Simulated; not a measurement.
# CH3BFNO: one molecule under many settings

How do the results and run time of CH3BFNO respond when the settings are drawn wide?

Method: the settings change from run to run; program: unnamed code, Gaussian basis.

### 1 The geometry

The structure was relaxed beforehand with PBE0-D4 in a triple-zeta def2 set.

SMILES `OC1(F)BN1`, 8 atoms, charge 0, spin multiplicity 1.

Atoms are counted from 1 here; the program's logs count them from 0.

Bond lengths: O1–C2 1.366 Å, O1–H6 0.965 Å, C2–F3 1.380 Å, C2–B4 1.539 Å, C2–N5 1.418 Å, B4–N5 1.362 Å, B4–H7 1.182 Å, N5–H8 1.008 Å. Angles: C2–O1–H6 108.6°, O1–C2–F3 108.8°, O1–C2–B4 125.8°, O1–C2–N5 120.7°, F3–C2–B4 122.1°, F3–C2–N5 113.7°, B4–C2–N5 54.7°, C2–B4–N5 58.2°, C2–B4–H7 157.9°, N5–B4–H7 144.0°, C2–N5–B4 67.2°, C2–N5–H8 137.9°, B4–N5–H8 154.9°.

As a file:

```xyz
8
charge 0, multiplicity 1
O     0.0339    1.3907    0.7540
C     0.3786    0.2452    0.0952
F     1.5093    0.4895   -0.6581
B    -0.0570   -1.1802    0.4785
N    -0.6022   -0.5234   -0.5827
H     0.1215    2.1341    0.1449
H    -0.0766   -2.1921    1.0888
H    -1.2153   -0.4208   -1.3764
```

### 2 B3LYP5/aug-pcseg-2

This run has a point charge of -1.00 e beside it, high accuracy, the search for lower states set to full.

in.yaml reads:

```yaml
crystal:
  periodic: [false, false, false]
  atoms:
    - {symbol: O, position_ang: [0.033888, 1.390710, 0.753994]}
    - {symbol: C, position_ang: [0.378583, 0.245219, 0.095235]}
    - {symbol: F, position_ang: [1.509268, 0.489522, -0.658085]}
    - {symbol: B, position_ang: [-0.057012, -1.180217, 0.478477]}
    - {symbol: N, position_ang: [-0.602151, -0.523370, -0.582662]}
    - {symbol: H, position_ang: [0.121475, 2.134061, 0.144941]}
    - {symbol: H, position_ang: [-0.076632, -2.192089, 1.088801]}
    - {symbol: H, position_ang: [-1.215316, -0.420835, -1.376402]}
basis:
  gaussian: {orbitals: aug-pcseg-2, point_charges: [{charge: -1.00, position_ang: [5.600, -0.127, -0.251]}]}
hamiltonian: {xc: {name: B3LYP5}}
accuracy: high
scf: {lower_state_search: full}
```

On the command line:

```bash
dft run in.yaml --threads 2 --pin off --events-out ev --progress --plain --max-ram 4352MiB
```

Output:

```text
Functional definition: B3LYP5
  name "B3LYP5"
  cite "Stephens, Devlin, Chabalowski & Frisch, J. Phys. Chem. 98, 11623 (1994) doi:10.1021/j100096a001"
  cite "Becke, Phys. Rev. A 38, 3098 (1988) doi:10.1103/PhysRevA.38.3098"
  cite "Lee, Yang & Parr, Phys. Rev. B 37, 785 (1988) doi:10.1103/PhysRevB.37.785"
  cite "Vosko, Wilk & Nusair, Can. J. Phys. 58, 1200 (1980) doi:10.1139/p80-159"
  parameter a0 = 0.2
  parameter ax = 0.72
  parameter ac = 0.81
  exchange = (1 - a0 - ax)*slater_x + ax*b88_x + a0*exact_x
  correlation = (1 - ac)*vwn5_c + ac*lyp_c
4545 factors; integrals over basis functions are off by at most 3.0e-9 eV
mean field evaluation 1: about -8005.0115 eV, gradient 7.3e1 eV
mean field evaluation 2: about -8005.2169 eV, gradient 7.3e1 eV
mean field evaluation 4: about -8014.2178 eV, gradient 1.5e1 eV
mean field evaluation 8: about -8014.7008 eV, gradient 3.1e-1 eV
mean field evaluation 16: about -8014.7138 eV, gradient 1.1e-4 eV
mean field -8014.71376091 eV, -294.5352981454 hartree, gradient 4.3e-8 eV, S^2 0.000000; 0 other end points of the search recorded, 0 dependent functions left out
reference -8014.71380548 eV, -294.5352997833 hartree; 19, 19 occupied and 280, 280 virtual orbitals, 4545 factors
Total energy: -8014.71380548 eV, -294.5352997833 hartree
```

It took 35 s on 2 threads of Arm Neoverse V2, shared host; peak memory 2.7 GiB.

### 3 B2PLYP/def2-SVPD

in.yaml, as its differences from that of step 2:

```diff
@@ -12,5 +12,3 @@
 basis:
-  gaussian: {orbitals: aug-pcseg-2, point_charges: [{charge: -1.00, position_ang: [5.600, -0.127, -0.251]}]}
-hamiltonian: {xc: {name: B3LYP5}}
-accuracy: high
-scf: {lower_state_search: full}
+  gaussian: {orbitals: def2-SVPD}
+hamiltonian: {xc: {name: B2PLYP}}
```

Launched as before.

Output:

```text
Functional definition: B2PLYP
  name "B2PLYP"
  cite "Grimme, J. Chem. Phys. 124, 034108 (2006) doi:10.1063/1.2148954"
  cite "Becke, Phys. Rev. A 38, 3098 (1988) doi:10.1103/PhysRevA.38.3098"
  cite "Lee, Yang & Parr, Phys. Rev. B 37, 785 (1988) doi:10.1103/PhysRevB.37.785"
  parameter a = 0.53
  parameter c = 0.27
  exchange = (1 - a)*b88_x + a*exact_x
  correlation = (1 - c)*lyp_c + c*(mp2_os + mp2_ss)
1274 factors; integrals over basis functions are off by at most 9.4e-4 eV
mean field evaluation 1: about -7991.2617 eV, gradient 4.9e1 eV
mean field evaluation 2: about -7991.5375 eV, gradient 4.9e1 eV
mean field evaluation 4: about -7995.8293 eV, gradient 4.0e0 eV
mean field evaluation 8: about -7995.8714 eV, gradient 4.6e-1 eV
mean field evaluation 16: about -7995.8718 eV, gradient 2.7e-4 eV
mean field -7995.87177729 eV, -293.8428680188 hartree, gradient 1.8e-6 eV, S^2 0.000000; 0 other end points of the search recorded, 0 dependent functions left out
5 core orbitals not correlated: weight in the atoms' cores, before any rotation towards them, 1.000 or more for the frozen orbitals, at most 0.000 for the correlated occupied ones
reference -7995.87193897 eV, -293.8428739606 hartree; 14, 14 occupied and 111, 111 virtual orbitals, 1274 factors
second order -25.84216352 eV of doubles, -0.00000000 eV of singles
Total energy: -8002.84932312 eV, -294.0992880987 hartree
```

Wall time 3 s (2 threads of Arm Neoverse V2, shared host).

### 4 wB97X-V/6-31G

in.yaml, as its differences from that of step 3:

```diff
@@ -12,3 +12,4 @@
 basis:
-  gaussian: {orbitals: def2-SVPD}
-hamiltonian: {xc: {name: B2PLYP}}
+  gaussian: {orbitals: 6-31G}
+hamiltonian: {xc: {name: wB97X-V}}
+output: {forces: true}
```

Launched as before.

Output:

```text
Functional definition: wB97X-V
  name "wB97X-V"
  cite "Mardirossian & Head-Gordon, Phys. Chem. Chem. Phys. 16, 9904 (2014) doi:10.1039/C3CP54374A"
  cite "Becke, J. Chem. Phys. 107, 8554 (1997) doi:10.1063/1.475007"
  cite "Vydrov & Van Voorhis, J. Chem. Phys. 133, 244103 (2010) doi:10.1063/1.3521275"
  parameter omega = 0.3/bohr
  parameter cx = 0.167
  parameter cx1 = 0.603
  parameter cx2 = 1.194
  parameter css0 = 0.556
  parameter css1 = -0.257
  parameter cos0 = 1.219
  parameter cos1 = -1.850
  parameter b = 6.0
  parameter c = 0.01
  exchange = spin_sum(e_x_unif_sr(omega)*poly(b97_u_x, 1 - cx, cx1, cx2)) + cx*exact_x_sr(omega) + exact_x_lr(omega)
  correlation = spin_sum(e_c_pw_same_spin*poly(b97_u_same, css0, css1))
      + integral(e_c_pw_opposite_spin*poly(b97_u_opposite, cos0, cos1)) + vv10(b, c)
631 factors; integrals over basis functions are off by at most 2.1e-4 eV
230 factors; integrals over basis functions are off by at most 4.5e-6 eV
mean field evaluation 1: about -8005.3805 eV, gradient 4.7e1 eV
mean field evaluation 2: about -8006.3757 eV, gradient 4.3e1 eV
mean field evaluation 4: about -8009.6320 eV, gradient 1.4e0 eV
mean field evaluation 8: about -8009.7588 eV, gradient 3.1e-2 eV
mean field evaluation 16: about -8009.7588 eV, gradient 3.4e-5 eV
mean field -8009.75876727 eV, -294.3532054876 hartree, gradient 3.4e-5 eV, S^2 0.000000; 0 other end points of the search recorded, 0 dependent functions left out
the calculation of the forces begins
reference -8009.75876626 eV, -294.3532054505 hartree; 19, 19 occupied and 32, 32 virtual orbitals, 631 factors
Total energy: -8009.75876626 eV, -294.3532054505 hartree
Atom 0 at     0.033888     1.390710     0.753994 Å, force    -0.388449     0.623801     0.847846 eV/Å
Atom 1 at     0.378583     0.245219     0.095235 Å, force    -0.263654    -0.818052     0.737559 eV/Å
Atom 2 at     1.509268     0.489522    -0.658085 Å, force     1.558787     0.319145    -1.009758 eV/Å
Atom 3 at    -0.057012    -1.180217     0.478477 Å, force     0.172887    -0.937481     0.870882 eV/Å
Atom 4 at    -0.602151    -0.523370    -0.582662 Å, force    -1.092729     0.013115    -1.261691 eV/Å
Atom 5 at     0.121475     2.134061     0.144941 Å, force    -0.019505     0.799942    -0.226681 eV/Å
Atom 6 at    -0.076632    -2.192089     1.088801 Å, force     0.025757     0.077839    -0.021380 eV/Å
Atom 7 at    -1.215316    -0.420835    -1.376402 Å, force     0.006907    -0.078309     0.063224 eV/Å
Dipole moment:    -0.398157     0.002153    -0.391308 e Å
```

It took 3.7 s on 2 threads of Arm Neoverse V2, shared host.

Largest force 1.884 eV/Å, dipole 2.68 D.

### 5 RPA/def2-mTZVPP

Options: atoms shaken by 0.03 Å.

in.yaml reads:

```yaml
crystal:
  periodic: [false, false, false]
  atoms:
    - {symbol: O, position_ang: [0.027271, 1.405392, 0.760800]}
    - {symbol: C, position_ang: [0.331745, 0.229891, 0.101663]}
    - {symbol: F, position_ang: [1.469706, 0.478946, -0.693843]}
    - {symbol: B, position_ang: [-0.097661, -1.148366, 0.470533]}
    - {symbol: N, position_ang: [-0.621954, -0.492700, -0.535192]}
    - {symbol: H, position_ang: [0.086524, 2.192049, 0.059095]}
    - {symbol: H, position_ang: [-0.064657, -2.219413, 1.065465]}
    - {symbol: H, position_ang: [-1.238145, -0.426656, -1.360810]}
basis:
  gaussian: {orbitals: def2-mTZVPP}
hamiltonian: {xc: {name: HF}}
correlation: {method: rpa}
```

The command is unchanged.

Output:

```text
Functional definition: HF
  name "HF"
  cite "Fock, Z. Phys. 61, 126 (1930) doi:10.1007/BF01340294"
  parent pbe
  exchange = exact_x
  correlation = 0
1131 factors; integrals over basis functions are off by at most 9.9e-4 eV
mean field evaluation 1: about -7972.2836 eV, gradient 4.2e1 eV
mean field evaluation 2: about -7972.3359 eV, gradient 4.2e1 eV
mean field evaluation 4: about -7975.8673 eV, gradient 3.7e0 eV
mean field evaluation 8: about -7975.9184 eV, gradient 2.9e-1 eV
mean field -7975.91880437 eV, -293.1096097886 hartree, gradient 2.5e-6 eV, S^2 0.000000; 0 other end points of the search recorded, 0 dependent functions left out
5 core orbitals not correlated: weight in the atoms' cores, before any rotation towards them, 1.000 or more for the frozen orbitals, at most 0.000 for the correlated occupied ones
reference -7975.91880437 eV, -293.1096097886 hartree; 14, 14 occupied and 106, 106 virtual orbitals, 1131 factors
Total energy: -8000.61913745 eV, -294.0173302869 hartree
```

It took 1.5 s on 2 threads of Arm Neoverse V2, shared host.

### 6 BLYP/6-31G

Options: D3(BJ) with three-body dispersion, relativity set to scalar, high accuracy, the search for lower states set to off.

in.yaml reads:

```yaml
crystal:
  periodic: [false, false, false]
  atoms:
    - {symbol: O, position_ang: [0.033888, 1.390710, 0.753994]}
    - {symbol: C, position_ang: [0.378583, 0.245219, 0.095235]}
    - {symbol: F, position_ang: [1.509268, 0.489522, -0.658085]}
    - {symbol: B, position_ang: [-0.057012, -1.180217, 0.478477]}
    - {symbol: N, position_ang: [-0.602151, -0.523370, -0.582662]}
    - {symbol: H, position_ang: [0.121475, 2.134061, 0.144941]}
    - {symbol: H, position_ang: [-0.076632, -2.192089, 1.088801]}
    - {symbol: H, position_ang: [-1.215316, -0.420835, -1.376402]}
basis:
  gaussian: {orbitals: 6-31G}
hamiltonian: {xc: {name: BLYP}, dispersion: d3bjatm, pseudopotentials: {relativity: scalar}}
accuracy: high
scf: {lower_state_search: off}
output: {forces: true}
```

The command is unchanged.

Output:

```text
Functional definition: BLYP
  name "BLYP"
  cite "Becke, Phys. Rev. A 38, 3098 (1988) doi:10.1103/PhysRevA.38.3098"
  cite "Lee, Yang & Parr, Phys. Rev. B 37, 785 (1988) doi:10.1103/PhysRevB.37.785"
  parameter beta = 0.0042
  parameter a = 0.04918
  parameter b = 0.132
  parameter c = 0.2533
  parameter d = 0.349
  exchange = b88_x(beta = beta)
  correlation = lyp_c(a = a, b = b, c = c, d = d)
these checks for a lower state are left out or cut short: stability, starts, cluster_reference, orbital_swaps, neighbouring_geometries, increment
1283 factors; integrals over basis functions are off by at most 3.3e-9 eV
mean field evaluation 1: about -8007.2609 eV, gradient 6.6e1 eV
mean field evaluation 2: about -7985.1709 eV, gradient 1.2e2 eV
mean field evaluation 4: about -8015.4068 eV, gradient 8.1e0 eV
mean field evaluation 8: about -8015.4926 eV, gradient 5.5e-1 eV
mean field evaluation 16: about -8015.4933 eV, gradient 4.7e-5 eV
mean field -8015.49326601 eV, -294.5639444293 hartree, gradient 1.1e-8 eV, S^2 0.000000; 0 other end points of the search recorded, 0 dependent functions left out
the calculation of the forces begins
reference -8015.49330818 eV, -294.5639459792 hartree; 19, 19 occupied and 32, 32 virtual orbitals, 1283 factors
Total energy: -8015.74651182 eV, -294.5732510412 hartree
Relativity: scalar
Atom 0 at     0.033888     1.390710     0.753994 Å, force    -0.653496     0.550748     1.700794 eV/Å
Atom 1 at     0.378583     0.245219     0.095235 Å, force    -0.213432    -0.672790     0.965741 eV/Å
Atom 2 at     1.509268     0.489522    -0.658085 Å, force     2.220590     0.406513    -1.436972 eV/Å
Atom 3 at    -0.057012    -1.180217     0.478477 Å, force     0.188342    -1.191362     1.098625 eV/Å
Atom 4 at    -0.602151    -0.523370    -0.582662 Å, force    -1.299937    -0.335562    -1.278879 eV/Å
Atom 5 at     0.121475     2.134061     0.144941 Å, force     0.068788     1.283393    -0.687041 eV/Å
Atom 6 at    -0.076632    -2.192089     1.088801 Å, force     0.010893    -0.009552     0.016775 eV/Å
Atom 7 at    -1.215316    -0.420835    -1.376402 Å, force    -0.321748    -0.031388    -0.379043 eV/Å
Dipole moment:    -0.373243     0.045484    -0.398638 e Å
Checks for a lower state left out: stability, starts, cluster_reference, orbital_swaps, neighbouring_geometries, increment
```

Wall time 1.8 s (2 threads of Arm Neoverse V2, shared host).

Largest force 2.676 eV/Å, dipole 2.63 D.

### 7 B3LYP/STO-3G

This run has D3(BJ) with three-body dispersion.

in.yaml, as its differences from that of step 6:

```diff
@@ -12,6 +12,3 @@
 basis:
-  gaussian: {orbitals: 6-31G}
-hamiltonian: {xc: {name: BLYP}, dispersion: d3bjatm, pseudopotentials: {relativity: scalar}}
-accuracy: high
-scf: {lower_state_search: off}
-output: {forces: true}
+  gaussian: {orbitals: STO-3G}
+hamiltonian: {xc: {name: B3LYP}, dispersion: d3bjatm}
```

Same command.

Output:

```text
Functional definition: B3LYP
  name "B3LYP"
  cite "Stephens, Devlin, Chabalowski & Frisch, J. Phys. Chem. 98, 11623 (1994) doi:10.1021/j100096a001"
  cite "Becke, Phys. Rev. A 38, 3098 (1988) doi:10.1103/PhysRevA.38.3098"
  cite "Lee, Yang & Parr, Phys. Rev. B 37, 785 (1988) doi:10.1103/PhysRevB.37.785"
  cite "Vosko, Wilk & Nusair, Can. J. Phys. 58, 1200 (1980) doi:10.1139/p80-159"
  parameter a0 = 0.2
  parameter ax = 0.72
  parameter ac = 0.81
  exchange = (1 - a0 - ax)*slater_x + ax*b88_x + a0*exact_x
  correlation = (1 - ac)*vwn_rpa_c + ac*lyp_c
399 factors; integrals over basis functions are off by at most 3.5e-5 eV
mean field evaluation 1: about -7903.4080 eV, gradient 2.4e1 eV
mean field evaluation 2: about -7903.4616 eV, gradient 2.5e1 eV
mean field evaluation 4: about -7905.0299 eV, gradient 1.6e0 eV
mean field evaluation 8: about -7904.9972 eV, gradient 3.1e-2 eV
mean field -7904.99725114 eV, -290.5032907799 hartree, gradient 1.1e-5 eV, S^2 0.000000; 0 other end points of the search recorded, 0 dependent functions left out
reference -7904.99741316 eV, -290.5032967340 hartree; 19, 19 occupied and 9, 9 virtual orbitals, 399 factors
Total energy: -7905.20276981 eV, -290.5108434518 hartree
```

It took 0.45 s on 2 threads of Arm Neoverse V2, shared host.

### 8 BHLYP/def2-mTZVPP

Options: a grid of angular degree 47, a point charge of 0.50 e beside it, D3(BJ) dispersion, the search for lower states set to full.

in.yaml, as its differences from that of step 7:

```diff
@@ -12,3 +12,5 @@
 basis:
-  gaussian: {orbitals: STO-3G}
-hamiltonian: {xc: {name: B3LYP}, dispersion: d3bjatm}
+  gaussian: {orbitals: def2-mTZVPP, final_grid: {core_spheres: 20, valence_spheres: 16, degree: 47}, point_charges: [{charge: 0.50, position_ang: [4.579, -0.846, -0.843]}]}
+hamiltonian: {xc: {name: BHLYP}, dispersion: d3bj}
+scf: {lower_state_search: full}
+output: {forces: true}
```

The command is unchanged.

Output:

```text
Functional definition: BHLYP
  name "BHLYP"
  cite "Becke, J. Chem. Phys. 98, 1372 (1993) doi:10.1063/1.464304"
  cite "Becke, Phys. Rev. A 38, 3098 (1988) doi:10.1103/PhysRevA.38.3098"
  cite "Lee, Yang & Parr, Phys. Rev. B 37, 785 (1988) doi:10.1103/PhysRevB.37.785"
  parameter a = 0.5
  exchange = (1 - a)*b88_x + a*exact_x
  correlation = lyp_c
1131 factors; integrals over basis functions are off by at most 1.1e-3 eV
mean field evaluation 1: about -8009.4049 eV, gradient 5.4e1 eV
mean field evaluation 2: about -8009.4316 eV, gradient 5.4e1 eV
mean field evaluation 4: about -8014.4447 eV, gradient 5.5e0 eV
mean field evaluation 8: about -8014.5103 eV, gradient 6.4e-1 eV
mean field evaluation 16: about -8014.5110 eV, gradient 7.0e-5 eV
mean field -8014.51104867 eV, -294.5278486078 hartree, gradient 7.1e-5 eV, S^2 0.000000; 0 other end points of the search recorded, 0 dependent functions left out
the calculation of the forces begins
reference -8014.51119365 eV, -294.5278539358 hartree; 19, 19 occupied and 106, 106 virtual orbitals, 1131 factors
Total energy: -8014.66816229 eV, -294.5336224271 hartree
Atom 0 at     0.033888     1.390710     0.753994 Å, force     0.299389     0.123282    -0.575301 eV/Å
Atom 1 at     0.378583     0.245219     0.095235 Å, force    -0.626563    -0.269131     0.193328 eV/Å
Atom 2 at     1.509268     0.489522    -0.658085 Å, force     0.242233     0.008457    -0.064983 eV/Å
Atom 3 at    -0.057012    -1.180217     0.478477 Å, force    -0.222277     0.063539    -0.238585 eV/Å
Atom 4 at    -0.602151    -0.523370    -0.582662 Å, force     0.290209    -0.008131     0.147065 eV/Å
Atom 5 at     0.121475     2.134061     0.144941 Å, force    -0.130837    -0.254531     0.337236 eV/Å
Atom 6 at    -0.076632    -2.192089     1.088801 Å, force     0.045865     0.279395    -0.149127 eV/Å
Atom 7 at    -1.215316    -0.420835    -1.376402 Å, force     0.191879     0.003150     0.338871 eV/Å
Dipole moment:    -0.492518    -0.022795    -0.281351 e Å
```

Run time: 3.2 s. Hardware: 2 threads of Arm Neoverse V2, shared host.

Largest force 0.709 eV/Å, dipole 2.73 D.

### 9 RPA/cc-pVDZ

Set apart from the defaults: correlated electrons set to outside_noble_gas, the search for lower states set to light.

in.yaml, as its differences from that of step 8:

```diff
@@ -12,5 +12,5 @@
 basis:
-  gaussian: {orbitals: def2-mTZVPP, final_grid: {core_spheres: 20, valence_spheres: 16, degree: 47}, point_charges: [{charge: 0.50, position_ang: [4.579, -0.846, -0.843]}]}
-hamiltonian: {xc: {name: BHLYP}, dispersion: d3bj}
-scf: {lower_state_search: full}
-output: {forces: true}
+  gaussian: {orbitals: cc-pVDZ}
+hamiltonian: {xc: {name: HF}}
+correlation: {method: rpa, electrons: outside_noble_gas}
+scf: {lower_state_search: light}
```

Launched as before.

Output:

```text
Functional definition: HF
  name "HF"
  cite "Fock, Z. Phys. 61, 126 (1930) doi:10.1007/BF01340294"
  parent pbe
  exchange = exact_x
  correlation = 0
785 factors; integrals over basis functions are off by at most 1.2e-3 eV
mean field evaluation 1: about -7970.4338 eV, gradient 3.8e1 eV
mean field evaluation 2: about -7970.6683 eV, gradient 3.9e1 eV
mean field evaluation 4: about -7973.8539 eV, gradient 3.4e0 eV
mean field evaluation 8: about -7973.9039 eV, gradient 2.3e-1 eV
mean field -7973.90409366 eV, -293.0355705355 hartree, gradient 1.3e-6 eV, S^2 0.000000; 0 other end points of the search recorded, 0 dependent functions left out
5 core orbitals not correlated: weight in the atoms' cores, before any rotation towards them, 1.000 or more for the frozen orbitals, at most 0.000 for the correlated occupied ones
reference -7973.90409366 eV, -293.0355705355 hartree; 14, 14 occupied and 66, 66 virtual orbitals, 785 factors
Total energy: -7996.20788299 eV, -293.8552196754 hartree
```

Wall time 0.55 s (2 threads of Arm Neoverse V2, shared host).

### 10 PBEsol/cc-pVTZ-DK

This run has atoms shaken by 0.15 Å, D3(BJ) dispersion.

in.yaml reads:

```yaml
crystal:
  periodic: [false, false, false]
  atoms:
    - {symbol: O, position_ang: [-0.000899, 1.636104, 0.966119]}
    - {symbol: C, position_ang: [0.344996, 0.358881, -0.105167]}
    - {symbol: F, position_ang: [1.396599, 0.599964, -0.547038]}
    - {symbol: B, position_ang: [-0.094625, -1.258909, 0.459774]}
    - {symbol: N, position_ang: [-0.822724, -0.181301, -0.293031]}
    - {symbol: H, position_ang: [0.146855, 1.893311, -0.000205]}
    - {symbol: H, position_ang: [0.031920, -1.839641, 1.131763]}
    - {symbol: H, position_ang: [-1.180512, -0.588786, -1.321109]}
basis:
  gaussian: {orbitals: cc-pVTZ-DK}
hamiltonian: {xc: {name: PBEsol}, dispersion: d3bj}
```

Same command.

Output:

```text
Functional definition: PBEsol
  name "PBEsol"
  cite "Perdew et al., Phys. Rev. Lett. 100, 136406 (2008) doi:10.1103/PhysRevLett.100.136406"
  cite "Perdew, Burke & Ernzerhof, Phys. Rev. Lett. 77, 3865 (1996) doi:10.1103/PhysRevLett.77.3865"
  parent pbesol
  exchange = pbesol_x
  correlation = pbesol_c
1049 factors; their error is unknown
mean field evaluation 1: about -7969.0180 eV, gradient 7.3e1 eV
mean field evaluation 2: about -7870.4573 eV, gradient 1.8e2 eV
mean field evaluation 4: about -7978.1314 eV, gradient 2.0e1 eV
mean field evaluation 8: about -7979.1859 eV, gradient 7.6e-1 eV
mean field evaluation 16: about -7979.1504 eV, gradient 1.5e-3 eV
mean field -7979.15036718 eV, -293.2283675315 hartree, gradient 6.7e-5 eV, S^2 0.000000; 0 other end points of the search recorded, 0 dependent functions left out
reference -7979.15040383 eV, -293.2283688784 hartree; 19, 19 occupied and 173, 173 virtual orbitals, 1049 factors
Total energy: -7979.19225567 eV, -293.2299069051 hartree
Relativity: scalar
```

Wall time 1.8 s (2 threads of Arm Neoverse V2, shared host).

### 11 The runs in one table

| level | charge | multiplicity | geometry | functions | energy (eV) | time |
| --- | --- | --- | --- | --- | --- | --- |
| B3LYP5/aug-pcseg-2 | 0 | 1 | relaxed, point charge | 299 | -8014.714 | 35 s |
| B2PLYP/def2-SVPD | 0 | 1 | relaxed | 130 | -8002.849 | 3 s |
| wB97X-V/6-31G | 0 | 1 | relaxed | 51 | -8009.759 | 3.7 s |
| RPA/def2-mTZVPP | 0 | 1 | shaken | 125 | -8000.619 | 1.5 s |
| BLYP/6-31G | 0 | 1 | relaxed | 51 | -8015.747 | 1.8 s |
| B3LYP/STO-3G | 0 | 1 | relaxed | 28 | -7905.203 | 0.45 s |
| BHLYP/def2-mTZVPP | 0 | 1 | relaxed, point charge | 125 | -8014.668 | 3.2 s |
| RPA/cc-pVDZ | 0 | 1 | relaxed | 85 | -7996.208 | 0.55 s |
| PBEsol/cc-pVTZ-DK | 0 | 1 | shaken | 192 | -7979.192 | 1.8 s |

### 12 Outcome

```
                                         quantity                     value
                                             runs                         9
                                         quickest      B3LYP/STO-3G, 0.45 s
                                          slowest  B3LYP5/aug-pcseg-2, 35 s
spread of total energies, same state and geometry                  110.5 eV
                  dipole, same state and geometry            2.63 to 2.68 D
```

Run time spans a factor of 78, from B3LYP/STO-3G to B3LYP5/aug-pcseg-2. The jobs differ in tasks and options as well as level. Total energies at one charge and spin differ by 111 eV between levels, so only differences within one level mean anything. At the PBE0-D4/def2-TZVP geometry and in the same state, runs without warnings or point charges leave forces up to 2.68 eV/Å (BLYP/6-31G).
